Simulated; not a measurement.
# Eu3Te (Pm-3m): single point with PBE

Aim: the single point of Eu3Te with PBE.

All numbers are computed with an electronic-structure code; they aren't measurements. Logs are shortened: lines on timing, memory, paths and dates and some standing lists are left out, and cuts for length are marked.

## (1) Starting point

It takes space group Pm-3m (No. 221, cubic). Conventional cell: a = 5.156 Å, b = 5.156 Å, c = 5.156 Å, α = 90.00°, β = 90.00°, γ = 90.00°. Eu (site symmetry 4/mmm) is surrounded by 8 Eu at 3.65 Å and 4 Te at 3.65 Å. Around Te (site symmetry m-3m) lie 12 Eu at 3.65 Å.

The cell comes from a database or a generator and needn't be the stable form of this composition.

## (2) Single point, PBE, collinear spin, ferromagnetic start

input.yaml reads:

```yaml
crystal:
  lattice:
    - [5.155859, 0.0, 0.0]
    - [0.0, 5.155859, 0.0]
    - [0.0, 0.0, 5.155859]
  atoms:
    - { symbol: Eu, position: [0.5, 0.5, 0.0], spin: 8.5 }
    - { symbol: Eu, position: [0.5, 0.0, 0.5], spin: 8.5 }
    - { symbol: Eu, position: [0.0, 0.5, 0.5], spin: 8.5 }
    - { symbol: Te, position: [0.0, 0.0, 0.0] }
hamiltonian:
  xc: pbe
  pseudopotentials: { kind: paw }
magnetization:
  spin_polarized: true
kpoints:
  mp_grid: { grid: [5, 5, 5] }
scf:
  occupations: { method: fermi_dirac, width: 0.05 }
output:
  forces: true
  stress: true
  eigenvalues: true
```

Potentials or basis: built-in PAW.

Launch:

```sh
$ dft run input.yaml --threads 2 --pin off --max-ram 5120MiB --backend cpu --events-out ev --progress --plain --runs-dir out
```

Log:

```text
Warning: where an SCF of this run starts from atoms to list the orders of its open shells, Eu (sites 0, 1, 2, from 0) starts with 6.32 μB on its 4f shell and 0.68 μB on its 5d shell, in the place of the 8.50 μB that the deck gives it: its open shells can hold no more by Hund's first rule. To start from spheres of the given moment, type scf.initial_density.shell_occupations: []
Warning: RAYON_NUM_THREADS=2 ignored (pool sized by the plan → 2); use --threads N
Engine: dft, x86_64-unknown-linux-gnu
Pseudopotentials: kind: paw
Pseudopotential: Eu, paw, valence charge 17, recommended cutoff 420 eV (normal), Eu.paw
Pseudopotential: Te, paw, valence charge 16, recommended cutoff 420 eV (normal), Te.paw
Functional definition: PBE
  parameter kappa = 0.804
  parameter beta = 0.06672455060314922
  exchange = pbe_x(kappa = kappa, mu = beta*pi^2/3)
  correlation = pbe_c(beta = beta)
Crystal: 4 atoms, lattice volume = 137.058 Å³
Basis set: ecut = 420 eV, 2721 PW (Γ), exchange–correlation on 72×72×72 points (8 copies of the dense FFT grid, shifted against one another)
Bands: 56, of which v1, the nominal top of the filled ones, is band 34 counted from 1 (33 counted from 0)
Symmetry: 48 space group operations
Space group: Pm-3m (ITA 221), of the structure as read, at distance tolerance 5.2e-5 Å
Magnetic group: BNS 221.92 (UNI 1594), of the structure as read, at distance tolerance 5.2e-5 Å
k-points: 10 of 125
Non-local potential: Eu, projectors of the file, l = 0: 3, l = 1: 2, l = 2: 2, l = 3: 3
Non-local potential: Te, projectors of the file, l = 0: 2, l = 1: 2, l = 2: 2, l = 3: 2
PAW form: soft (Blöchl's): semilocal exchange-correlation on the pseudo side does not see the compensation charge
PAW one-centre angular grid: Eu, 590 points (default); XC on 64 Gauss nodes
PAW one-centre angular grid: Te, 590 points (default); XC on 64 Gauss nodes
Initial density: superposition of atomic densities (chi_scale 0.1, normalization cell)
Starting moments: Σ|m| = 25.5 μB on 3 of 4 sites
Initial wavefunctions: pseudopotential atomic-orbital guess
Functional: x = pbe(κ = 0.804, μ = 0.2195149727645171), c = pbe(β = 0.06672455060314922)
SCF iter   1: F=—  HF=-33279.301828 eV  |F-HF|=—  |Δ(HF+E_count)|=         —  Δρ=4.26e-2 (↑4.26e-2 ↓2.00e-2)  dr2=2.28e0  dr2_m=1.11e0  M=22.001 μB ∫|m|=22.109 μB  β_m=0.30  ethr=3.10e-3  ⟨swp⟩=6.3  Hψ=4259  notcnv=0  defer=2
Mixer restart at iter 1: flushing history
preconditioner: auto → Kerker (q_TF=auto, 2.422 Å⁻¹)  [metal: Δε(μ)=0.029 eV  Ē_g=11.438 eV  σ=0.050 eV  W_gap=0.14  n_scr=26 (ndim 8)  ℏωp=22.7 eV  f_vac=0.000  D(μ)=14.54/eV (n_scr^D=178)]
spin=Collinear: Kerker preconditioning applied to the charge; magnetization (m = ρ↑ − ρ↓) channel mixes plain (no charge-response kernel on spin).
SCF iter   2: F=—  HF=-33280.063091 eV  |F-HF|=—  |Δ(HF+E_count)|=   7.61e-1  Δρ=2.75e-2 (↑2.75e-2 ↓1.44e-2)  dr2=1.24e0  dr2_m=4.84e-1  M=22.119 μB ∫|m|=22.225 μB  β_m=0.50  ethr=3.10e-3  ⟨swp⟩=2.6  Hψ=2122  notcnv=0  defer=74
SCF iter   3: F=—  HF=-33281.171283 eV  |F-HF|=—  |Δ(HF+E_count)|=    1.11e0  Δρ=1.57e-2 (↑1.57e-2 ↓5.09e-3)  dr2=5.37e-1  dr2_m=1.04e-1  M=22.464 μB ∫|m|=22.587 μB  β_m=0.64  ethr=1.85e-3  ⟨swp⟩=3.4  Hψ=2259  notcnv=0  defer=77
SCF iter   4: F=—  HF=-33281.811000 eV  |F-HF|=—  |Δ(HF+E_count)|=   6.40e-1  Δρ=4.30e-3 (↑4.30e-3 ↓4.28e-3)  dr2=9.17e-2  dr2_m=7.18e-3  M=22.678 μB ∫|m|=22.836 μB  β_m=0.82  ethr=8.01e-4  ⟨swp⟩=3.8  Hψ=2776  notcnv=0  defer=75
SCF iter   5: F=—  HF=-33281.884490 eV  |F-HF|=—  |Δ(HF+E_count)|=         —  Δρ=1.19e-3 (↑1.19e-3 ↓7.63e-4)  dr2=5.99e-3  dr2_m=2.29e-4  M=22.637 μB ∫|m|=22.794 μB  β_m=0.82  ethr=1.37e-4  ⟨swp⟩=3.7  Hψ=2771  notcnv=0  defer=75
Mixer restart at iter 5: flushing history
SCF iter   6: F=—  HF=-33281.885732 eV  |F-HF|=—  |Δ(HF+E_count)|=   1.24e-3  Δρ=8.59e-4 (↑8.59e-4 ↓4.35e-4)  dr2=1.39e-3  dr2_m=1.55e-4  M=22.634 μB ∫|m|=22.793 μB  β_m=0.85  ethr=8.94e-6  ⟨swp⟩=2.5  Hψ=2103  notcnv=0  defer=75
SCF iter   7: F=—  HF=-33281.886272 eV  |F-HF|=—  |Δ(HF+E_count)|=   5.39e-4  Δρ=5.23e-4 (↑5.23e-4 ↓2.07e-4)  dr2=6.31e-4  dr2_m=8.36e-5  M=22.639 μB ∫|m|=22.800 μB  β_m=0.74  ethr=2.08e-6  ⟨swp⟩=2.5  Hψ=1922  notcnv=0  defer=75
SCF iter   8: F=—  HF=-33281.886091 eV  |F-HF|=—  |Δ(HF+E_count)|=   1.81e-4  Δρ=2.10e-4 (↑2.10e-4 ↓7.92e-5)  dr2=7.27e-5  dr2_m=1.17e-5  M=22.640 μB ∫|m|=22.802 μB  β_m=0.74  ethr=9.41e-7  ⟨swp⟩=2.0  Hψ=2083  notcnv=0  defer=75
SCF iter   9: F=—  HF=-33281.888124 eV  |F-HF|=—  |Δ(HF+E_count)|=   2.03e-3  Δρ=8.00e-5 (↑8.00e-5 ↓5.40e-5)  dr2=2.61e-5  dr2_m=1.80e-6  M=22.640 μB ∫|m|=22.803 μB  β_m=0.87  ethr=1.09e-7  ⟨swp⟩=2.1  Hψ=1808  notcnv=0  defer=75
SCF iter  10: F=—  HF=-33281.888139 eV  |F-HF|=—  |Δ(HF+E_count)|=   1.45e-5  Δρ=3.87e-5 (↑3.87e-5 ↓2.38e-5)  dr2=5.65e-6  dr2_m=4.27e-7  M=22.641 μB ∫|m|=22.805 μB  β_m=0.94  ethr=3.89e-8  ⟨swp⟩=2.3  Hψ=1649  notcnv=0  defer=75
SCF iter  11: F=—  HF=-33281.888141 eV  |F-HF|=—  |Δ(HF+E_count)|=   2.55e-6  Δρ=3.59e-6 (↑3.26e-6 ↓3.59e-6)  dr2=1.02e-7  dr2_m=1.06e-9  M=22.642 μB ∫|m|=22.806 μB  β_m=0.97  ethr=8.44e-9  ⟨swp⟩=2.0  Hψ=1724  notcnv=0  defer=75
SCF iter  12: F=-33281.888141 eV  HF=-33281.888141 eV  |F-HF|=3.45e-8  |Δ(HF+E_count)|=   5.42e-8  Δρ=6.85e-6 (↑6.85e-6 ↓1.04e-6)  dr2=4.77e-8  dr2_m=1.63e-8  M=22.642 μB ∫|m|=22.806 μB  ethr=1.49e-10  ⟨swp⟩=11.8  Hψ=6098  notcnv=0
SCF 1 converged in 12 iterations: F = -33281.888141 eV  dr2 = 4.77e-8
SCF converged after 12 iterations
Magnetization: 22.6416 μB (44.8208 up, 22.1792 down)
Absolute magnetization: 22.8081 μB (∫|ρ↑−ρ↓|, with the PAW one-centre terms)
Spin contamination: 0.0392 ħ² per cell (⟨S²⟩ above its minimum at these occupations)
Per-site moments (μB) at R_I (Å): [(7.195019184703668, 1.503868930468448), (7.195019184703672, 1.503868930468448), (7.195019184703668, 1.503868930468448), (-0.04443955941458137, 1.503868930468448)]
Free energy (F): -33281.888141 eV
Harris-Foulkes:  -33281.888141 eV  (|F-HF|=3.45e-8)
Internal energy: -33281.841185 eV  (E = F + TS)
E sigma→0 (E₀):  -33281.864663 eV
Entropy (-TS):   -0.046956 eV (-11.739 meV/atom)
Fermi energy:    11.312302 eV
--- Per-component energies (eV) ---
  E_band       = -264.403436
  E_kinetic    = 1240.461868
  E_local      = -7063.376105  (includes V_loc(G=0)·N_el)
  E_nonlocal   = 1103.817947
  E_hartree    = 3106.834941
  E_xc         = -658.766746
  E_vxc        = -716.528796  (∫ρ·V_xc dr)
  E_paw        = -23823.287806  (= ΣΔE_a)
  E_vpaw       = -1042.428012  (= ΣTr[D̂ρ^β])
  E_aug_tail   = -0.000189  (compensation charges beyond the density's cutoff)
  E_ewald      = -7187.525095
  E_smearing   = -0.046956  (= −TS)
  E_closure    = 0.000000  (closes the sum)
  Σ components = -33281.888141   (vs F -33281.888141, Δ=0.00e0)
--- Forces (eV/Å), atoms counted from 1 ---
  atom   1  Eu     0.00000000     0.00000000    -0.00000000
  atom   2  Eu     0.00000000    -0.00000000     0.00000000
  atom   3  Eu     0.00000000    -0.00000000    -0.00000000
  atom   4  Te    -0.00000000     0.00000000     0.00000000
  max |Σ_I F_I| component: 4.50e-29 eV/Å
--- Stress (GPa, compression-positive) ---
       -0.877393       0.000000       0.000000
       -0.000000      -0.877393       0.000000
        0.000000       0.000000      -0.877393
  P = ⅓ Tr σ = -0.8774 GPa (-8.774 kbar)
--- Band table (eV; the first three rows and the last of 20) ---
  k-point 0 ↑: bands = ["-30.3611", "-30.2820", "-30.2820", "-26.2103", "-26.2103", "-26.2103", "-26.2087", "-26.2087", "-9.4232", "-9.4232", "-9.4232", "-9.1133", "-9.1133", "-9.1133", "-8.8315", "-8.8315", "-8.8315", "-0.5209", "8.0844", "8.3003", "8.3003", "8.3003", "9.7720", "9.7720", "10.5649", "10.5649", "10.5649", "10.5960", "10.6946", "10.6946", "10.6946", "10.7199", "10.7199", "10.7199", "10.7750", "10.7750", "10.7750", "10.8344", "10.8344", "10.8344", "10.8606", "10.8606", "10.8657", "10.8657", "10.8657", "10.9063", "10.9063", "10.9063", "11.0191", "13.8879", "13.8879", "13.8879", "15.9720", "15.9720", "16.1442", "16.1442"]
  k-point 1 ↑: bands = ["-30.3545", "-30.2886", "-30.2819", "-26.2103", "-26.2103", "-26.2103", "-26.2087", "-26.2086", "-9.3929", "-9.3929", "-9.3816", "-9.1246", "-9.1246", "-9.1179", "-8.8912", "-8.8528", "-8.8528", "-0.4461", "7.2053", "8.1323", "8.1323", "8.7608", "10.0628", "10.2813", "10.5662", "10.5965", "10.6589", "10.6589", "10.6987", "10.7035", "10.7087", "10.7087", "10.7342", "10.7342", "10.7604", "10.7800", "10.7800", "10.8327", "10.8327", "10.8473", "10.8525", "10.8525", "10.8605", "10.8851", "10.9930", "11.0094", "11.1862", "11.1862", "11.6389", "13.5261", "14.2031", "14.2031", "15.0444", "15.1414", "15.1414", "15.5650"]
  k-point 2 ↑: bands = ["-30.3390", "-30.3040", "-30.2818", "-26.2103", "-26.2103", "-26.2103", "-26.2087", "-26.2086", "-9.3273", "-9.3273", "-9.2789", "-9.1592", "-9.1592", "-9.1253", "-9.0231", "-8.8876", "-8.8876", "-0.3193", "6.4312", "7.9141", "7.9141", "9.5776", "10.4985", "10.5406", "10.5680", "10.5961", "10.6533", "10.6774", "10.6774", "10.6920", "10.7300", "10.7300", "10.7557", "10.7557", "10.7859", "10.7859", "10.7892", "10.8088", "10.8088", "10.8203", "10.8203", "10.8230", "10.8601", "11.2060", "11.2582", "11.2904", "12.0475", "12.0475", "12.2644", "12.9142", "13.6623", "13.6623", "13.9823", "14.2728", "15.1275", "15.1275"]
  k-point 9 ↓: bands = ["-27.1408", "-27.1314", "-27.1314", "-26.2233", "-26.2233", "-26.2233", "-26.2220", "-26.2220", "-7.1564", "-7.0188", "-7.0114", "-7.0114", "-6.4765", "-6.4765", "-6.4602", "-6.3370", "-6.3370", "-0.3331", "7.7298", "7.9763", "7.9763", "10.9429", "11.0767", "11.0767", "13.1071", "13.4747", "13.8330", "13.8330", "14.3326", "14.5951", "14.7633", "14.7633", "15.0985", "15.1034", "15.1034", "15.2173", "15.2173", "15.2814", "15.3248", "15.3248", "15.3875", "15.4948", "15.4948", "15.5478", "15.5560", "15.5739", "15.5739", "15.6857", "15.6857", "15.6905", "15.7144", "15.7144", "15.7728", "15.7728", "15.8037", "17.1832"]
```

Run time: 11 s. Hardware: 2 threads of Intel Xeon at 2.70GHz, shared host; peak memory 0.57 GiB.

Results:

| Quantity | Value |
| --- | --- |
| Free energy | -33281.8881 eV |
| Pressure | -0.9 GPa |
| Band gap on the k mesh | none (metal or under the smearing width) |
| Net moment | 22.64 μB per cell |
| Absolute moment | 22.81 μB per cell |
| Site moments | Eu +7.20; Te -0.04 μB |

Caveat: spin-orbit coupling is left out, which moves the levels of the heavy elements; without U or exact exchange the f levels are misplaced, which can close gaps and shift moments and volumes. The state reached can hang on the start; a lower one may exist.
